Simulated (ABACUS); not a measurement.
Al2Os under changes of volume

One of the cells (13.777 Å³/atom); the others are scaled copies at fixed shape and fractional positions:

```xyz
3
Lattice="-1.5777 1.5777 4.1513 1.5777 -1.5777 4.1513 1.5777 1.5777 -4.1513" Properties=species:S:1:pos:R:3 pbc="T T T"
Os    0.0000    0.0000    0.0000
Al    0.0000    0.0000    5.4907
Al    0.0000    0.0000    2.8118
```

The cell comes from a database or a generator and needn't be the stable form of this composition.

```yaml
Program: ABACUS 3.10.1
Functional: PBE
Potentials_or_basis: PseudoDojo NC SR 0.4.1 PBE standard
Cutoff: 1007 eV
Density_cutoff: 4027 eV
Basis: plane waves
k_mesh: 12 × 12 × 12
Occupations: fermi-dirac, width 0.05 eV
Spin: no spin polarisation
```

```csv
volume (Å³/atom),energy over the lowest point (meV/atom),pressure (GPa),gap on the mesh (eV),largest force (eV/Å)
12.950,62.20,19.2,0.37,0.354
13.226,34.04,13.7,0.37,0.267
13.501,?,?,?,?
13.777,3.79,4.2,0.37,0.112
14.052,0.00,0.2,0.36,0.043
14.328,2.77,-3.4,0.36,0.022
14.603,11.44,-6.7,0.35,0.081
```

Problem. What does the run at 13.501 Å³/atom give?

Solution. Energy over the lowest point 14.87 meV/atom; pressure 8.7 GPa; gap on the mesh 0.37 eV; largest force 0.187 eV/Å.

Worked out: A Birch-Murnaghan fit of order 3 (a polynomial in V^(-2/3)) to the other rows has its minimum at 14.07 Å³/atom with B0 = V·E''(V) = 194 GPa and B' = 4.2 at fixed shape and positions, which overstates the stiffness. It gives 14.91 meV/atom at 13.501 Å³/atom, against the run's 14.87, and -dE/dV = 8.7 GPa, against 8.7. 

Energies are extrapolated to zero smearing.

Caveats: there are fewer bands than atomic start orbitals, so a level may be missed at k points of high symmetry; spin-orbit coupling is left out, which moves the levels of the heavy elements.

A mesh can miss the band edges.

Run times: 7 timed runs behind this (PBE equation of state; inputs of 3 atoms) took 20 to 23 s of wall time each (median 22 s), on 4 MPI ranks of AMD EPYC 9R45 (Zen 5). Launch command: `OMP_NUM_THREADS=1 mpirun -np 4 abacus > log`. The hosts were shared with other jobs.
